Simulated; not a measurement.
**Mg: response to strain**

Aim: deform Mg (equal xx and yy strain of +2 %) and compute stress, forces and field gradients with LAPW, PAW and all-electron datasets made for the crystal.

Computed with an electronic-structure code (DFT PBE, scalar-relativistic, unless a step's input says otherwise).

### 1 The system as given

The structure is cubic, space group Fm-3m (No. 225). The conventional cell has a = 4.489 Å, b = 4.489 Å, c = 4.489 Å, α = 90.00°, β = 90.00°, γ = 90.00°. Around Mg (site symmetry m-3m) lie 12 Mg at 3.17 Å.

As a file:

```xyz
1
Lattice="0.0000 2.2443 2.2443 2.2443 0.0000 2.2443 2.2443 2.2443 0.0000" Properties=species:S:1:pos:R:3 pbc="T T T"
Mg    0.0000    0.0000    0.0000
```

### 2 After the deformation

Space group Fm-3m before, I4/mmm after.

### 3 Full-potential LAPW

Contents of input.yaml:

```yaml
crystal:
  lattice:
    - [0.0, 2.28914112, 2.244256]
    - [2.28914112, 0.0, 2.244256]
    - [2.28914112, 2.28914112, 0.0]
  atoms:
    - { symbol: Mg, position: [0.0, 0.0, 0.0] }
kpoints:
  mp_grid: { grid: [16, 16, 16] }
  band_path:
    path:
      - [0.0, 0.0, 0.0]
      - [0.0, 0.5, 0.5]
      - [0.25, 0.75, 0.5]
      - [0.0, 0.5, 0.0]
      - [0.0, 0.0, 0.0]
      - [0.5, 0.5, 0.0]
      - [0.38005, 0.61995, 0.0]
      - [-0.38005, 0.38005, 0.0]
      - [0.0, 0.0, 0.0]
    npoints: 5
scf:
  occupations: { method: fermi_dirac, width: 0.03 }
hamiltonian:
  xc: pbe
  pseudopotentials: { kind: all_electron, lapw: { basis_error: 0.001 } }
output:
  forces: true
  stress: true
  eigenvalues: true
```

Started as:

```
$ dft run input.yaml --threads 1 --pin off --max-ram 3072MiB --backend cpu --events-out ev --progress --plain --runs-dir out
```

The log of the run, cut to the lines that bear on the results:

```text
LAPW: plane waves up to 5.200 Å⁻¹, error target 1.0e-3 eV per atom; small_component_spin mean_spin; Mg in spheres of 1.603 Å, 10 of its electrons in bands, Dirac shells []
[...]
Pseudopotentials: kind: all_electron
Pseudopotential: Mg, LAPW, valence charge 10, Koelling and Harmon's equation, gaussian nucleus
Functional definition: PBE
[...]
Crystal: 1 atoms, lattice volume = 23.521 Å³
Basis set: ecut = 103.00608856117016 eV, 59 PW (Γ), exchange–correlation at level 2
Bands: 9, of which v1, the nominal top of the filled ones, is band 5 counted from 1 (4 counted from 0)
Symmetry: 16 space group operations
Space group: I4/mmm (ITA 139), of the structure as read, at distance tolerance 2.9e-5 Å
k-points: 349 of 4096
[...]
SCF iter   1: F=—  HF=-5451.380139 eV  |F-HF|=—  |Δ(HF+E_count)|=         —  Δρ=6.98e-3  dr2=9.67e-3  ethr=9.69e-5  ⟨swp⟩=3.3  Hψ=25036  notcnv=0
[...]
SCF iter   5: F=-5451.373046 eV  HF=-5451.373046 eV  |F-HF|=3.42e-9  |Δ(HF+E_count)|=   3.15e-7  Δρ=3.64e-6  dr2=2.24e-9  ethr=7.82e-9  ⟨swp⟩=2.0  Hψ=9034  notcnv=0
[...]
NSCF: frozen V_eff on 41 k-points
SCF converged after 5 iterations
Free energy (F): -5451.373046 eV
[...]
E sigma→0 (E₀):  -5451.372400 eV
Entropy (-TS):   -0.001292 eV (-1.292 meV/atom)
Fermi energy:    5.179370 eV
[...]
--- Forces (eV/Å), atoms counted from 1 ---
  atom   1  Mg    -0.00000000     0.00000000     0.00000000
[...]
--- Stress (GPa, compression-positive) ---
       -0.532830      -0.000000       0.000000
       -0.000000      -0.532830       0.000000
        0.000000       0.000000      -0.760593
  P = ⅓ Tr σ = -0.6088 GPa (-6.088 kbar)
--- Band table (eV; the first three rows and the last of 349) ---
  k-point 0: bands = ["-70.8300", "-37.5727", "-37.5705", "-37.5705", "-1.6254", "17.3548", "17.3548", "17.4933", "19.1876"]
[...]
```

Run time: 6.7 s. Hardware: 1 thread of Arm Neoverse V2, shared host; peak memory 0.26 GiB.

In short: pressure -0.61 GPa; no gap.

### 4 Frozen-core PAW

Contents of input.yaml:

```yaml
crystal:
  lattice:
    - [0.0, 2.28914112, 2.244256]
    - [2.28914112, 0.0, 2.244256]
    - [2.28914112, 2.28914112, 0.0]
  atoms:
    - { symbol: Mg, position: [0.0, 0.0, 0.0] }
kpoints:
  mp_grid: { grid: [16, 16, 16] }
scf:
  occupations: { method: fermi_dirac, width: 0.03 }
hamiltonian:
  xc: pbe
  pseudopotentials: { kind: paw }
output:
  forces: true
  stress: true
  eigenvalues: true
  efg: { contact_densities: true }
  write_density: true
  write_potential: true
  elf: true
  volumetric_format: npy
```

Started as:

```
$ dft run input.yaml --threads 1 --pin off --max-ram 3072MiB --backend cpu --events-out ev --progress --plain --runs-dir out
```

The log of the run, cut to the lines that bear on the results:

```text
[...]
Pseudopotentials: kind: paw
Pseudopotential: Mg, paw, valence charge 10, recommended cutoff 420 eV (normal)
[... 1 set-up line as earlier in the session ...]
[...]
Crystal: 1 atoms, lattice volume = 23.521 Å³
Basis set: ecut = 420 eV, 459 PW (Γ), exchange–correlation on 48×48×48 points (8 copies of the dense FFT grid, shifted against one another)
Bands: 9, of which v1, the nominal top of the filled ones, is band 5 counted from 1 (4 counted from 0)
[... 2 set-up lines as earlier in the session ...]
k-points: 349 of 4096
[...]
SCF iter   1: F=—  HF=-1923.788262 eV  |F-HF|=—  |Δ(HF+E_count)|=         —  Δρ=4.76e-4  dr2=2.71e-5  ethr=1.77e-3  ⟨swp⟩=6.0  Hψ=23072  notcnv=0
[...]
SCF iter   6: F=-1923.788394 eV  HF=-1923.788394 eV  |F-HF|=8.37e-11  |Δ(HF+E_count)|=   2.23e-9  Δρ=7.45e-7  dr2=6.04e-11  ethr=2.58e-11  ⟨swp⟩=4.8  Hψ=13308  notcnv=0
[...]
SCF converged after 6 iterations
Free energy (F): -1923.788394 eV
[...]
E sigma→0 (E₀):  -1923.787747 eV
Entropy (-TS):   -0.001293 eV (-1.293 meV/atom)
Fermi energy:    5.430570 eV
[...]
--- Forces (eV/Å), atoms counted from 1 ---
  atom   1  Mg     0.00000000    -0.00000000    -0.00000000
[...]
--- Stress (GPa, compression-positive) ---
       -0.516301      -0.000000       0.000000
       -0.000000      -0.516301       0.000000
        0.000000       0.000000      -0.744162
  P = ⅓ Tr σ = -0.5923 GPa (-5.923 kbar)
--- PAW observables at the nuclei: V_zz in 10²¹ V/m², potentials from the cell's mean, atoms counted from 1 ---
  atom   1  Mg V_zz =    +0.094854   η = 0.0000   by run symmetry: allowed
            electrostatic potential = -1098.395065 V   contact ρ = 7801.032066 e/Å³
--- Band table (eV; the first three rows and the last of 349) ---
  k-point 0: bands = ["-70.5767", "-37.3173", "-37.3151", "-37.3151", "-1.3747", "17.5927", "17.5927", "17.7315", "19.4370"]
[...]
```

Run time: 4.4 s. Hardware: 1 thread of Arm Neoverse V2, shared host; peak memory 0.35 GiB.

Read from it: pressure -0.59 GPa; no gap; Vzz Mg 0.09 (η = 0.00) (10²¹ V/m²).

The fields are shown in the conventional cell of this run's space group, carried over from its grid by interpolation.

Density in a lattice plane of the grid's cell (edges 3.24 and 4.49 Å, at 0.000 of the third edge), which holds Mg.

Ten even steps from '0' (0.07 e/Å³) to '9' (31.42 e/Å³):
```
652000000000000025
210000000000000001
000000000000000000
000000000000000000
000000000000000000
000000000000000000
000000000000000000
000000000000000000
000000000000000000
000000000000000000
000000000000000000
000000000000000000
000000000000000000
000000000000000000
000000000000000000
000000000000000000
000000000000000000
210000000000000001
652000000000000025
973000000000000037
```
Columns run along the first of these edges and rows up along the second, over one cell in 18 and 20 even steps from the bottom left corner. Atoms in the plane (fractional): Mg at (0.00, 0.00).

ELF in the same plane.

Values, 12 rows by 8 columns:
```
0.40 0.40 0.07 0.37 0.59 0.37 0.07 0.40
0.16 0.07 0.15 0.53 0.61 0.53 0.15 0.07
0.13 0.22 0.48 0.60 0.61 0.60 0.48 0.22
0.43 0.47 0.54 0.59 0.61 0.59 0.54 0.47
0.39 0.43 0.50 0.56 0.58 0.56 0.50 0.43
0.36 0.40 0.48 0.55 0.57 0.55 0.48 0.40
0.39 0.43 0.50 0.56 0.58 0.56 0.50 0.43
0.43 0.47 0.54 0.59 0.61 0.59 0.54 0.47
0.13 0.22 0.48 0.60 0.61 0.60 0.48 0.22
0.16 0.07 0.15 0.53 0.61 0.53 0.15 0.07
0.40 0.40 0.07 0.37 0.59 0.37 0.07 0.40
0.17 0.39 0.12 0.29 0.57 0.29 0.12 0.39
```
Columns run along the first of these edges and rows up along the second, over one cell in 8 and 12 even steps from the bottom left corner. Atoms in the plane (fractional): Mg at (0.00, 0.00).

Both are smooth fields of the valence electrons: close to the nuclei they are not physical.

Maxima of ELF outside the ion cores: 0.61 between the atoms, 2.0 Å from Mg; 0.57 on the Mg–Mg line, 1.6 Å from Mg.

### 5 All-electron PAW on datasets made for the crystal

Edit input.yaml of step 4 so:

```diff
@@ -13,3 +13,3 @@
   xc: pbe
-  pseudopotentials: { kind: paw }
+  pseudopotentials: { kind: all_electron, datasets: crystal }
 output:
@@ -19,5 +19 @@
   efg: { contact_densities: true }
-  write_density: true
-  write_potential: true
-  elf: true
-  volumetric_format: npy
```

Started as:

```
$ dft run input.yaml --threads 1 --pin off --max-ram 3072MiB --backend cpu --events-out ev --progress --plain --runs-dir out
```

The log of the run, cut to the lines that bear on the results:

```text
[...]
[... 1 set-up line as earlier in the session ...]
Pseudopotential: Mg, paw, valence charge 2, recommended cutoff 100 eV (normal), Koelling and Harmon's equation, gaussian nucleus
[... 1 set-up line as earlier in the session ...]
[...]
Crystal: 1 atoms, lattice volume = 23.521 Å³
Basis set: ecut = 100 eV, 59 PW (Γ), exchange–correlation on 24×24×24 points (8 copies of the dense FFT grid, shifted against one another)
Bands: 5, of which v1, the nominal top of the filled ones, is band 1 counted from 1 (0 counted from 0)
[... 2 set-up lines as earlier in the session ...]
k-points: 349 of 4096
[...]
SCF iter   1: F=—  HF=-5451.383600 eV  |F-HF|=—  |Δ(HF+E_count)|=         —  Δρ=1.34e-2  dr2=5.33e-2  ethr=2.59e-3  ⟨swp⟩=2.9  Hψ=10626  notcnv=0
[...]
Past the cutoffs: a stress includes 0.0004 GPa for waves and charges beyond them, in addition to the slope of what the spheres take
In the spheres:  the bands' charges fall short by 3.6e-7 e at most (sound up to 1e-3)
Fermi energy:    5.179376 eV
[...]
  The terms above E_closure are by the made datasets' own strengths, without shells solved beside the bands.
--- Forces (eV/Å), atoms counted from 1 ---
  atom   1  Mg     0.00000000    -0.00000000     0.00000000
[...]
--- Stress (GPa, compression-positive) ---
       -0.537115      -0.000000       0.000000
       -0.000000      -0.537115       0.000000
        0.000000       0.000000      -0.764424
  P = ⅓ Tr σ = -0.6129 GPa (-6.129 kbar)
--- PAW observables at the nuclei: V_zz in 10²¹ V/m², potentials from the cell's mean, atoms counted from 1 ---
  atom   1  Mg V_zz =    +0.098577   η = 0.0000   by run symmetry: allowed
            electrostatic potential = -1098.369299 V   contact ρ = 7805.411039 e/Å³
--- Band table (eV; the first three rows and the last of 349) ---
  k-point 0: bands = ["-1.6254", "17.3551", "17.3551"]
[...]
```

Run time: 3.3 s. Hardware: 1 thread of Arm Neoverse V2, shared host; peak memory 0.26 GiB.

In short: pressure -0.61 GPa; no gap; Vzz Mg 0.10 (η = 0.00) (10²¹ V/m²).

### 6 Side by side

Stress (GPa, compression positive):

| method | xx | yy | zz | yz | xz | xy |
| --- | --- | --- | --- | --- | --- | --- |
| LAPW | -0.53 | -0.53 | -0.76 | 0.00 | 0.00 | 0.00 |
| PAW | -0.52 | -0.52 | -0.74 | 0.00 | 0.00 | 0.00 |
| crystal datasets | -0.54 | -0.54 | -0.76 | 0.00 | 0.00 | 0.00 |

| method | pressure (GPa) | Vzz Mg (10²¹ V/m²) | SCF cycles, all passes |
| --- | --- | --- | --- |
| LAPW | -0.61 | – | 5 |
| PAW | -0.59 | 0.09 | 6 |
| crystal datasets | -0.61 | 0.10 | 5 |

### 7 Results

| quantity | value |
| --- | --- |
| pressure | LAPW -0.61, PAW -0.59, crystal datasets -0.61 GPa |
| largest shear or deviatoric stress (LAPW) | 0.15 GPa |

The largest part of the stress beyond the pressure is 0.15 GPa in size, in the zz component. No run of the undeformed cell stands beside it, so the pressure holds what the given cell had before the change. PAW: stress within 0.02 GPa of LAPW. Crystal datasets: stress within 0.01 GPa of LAPW.
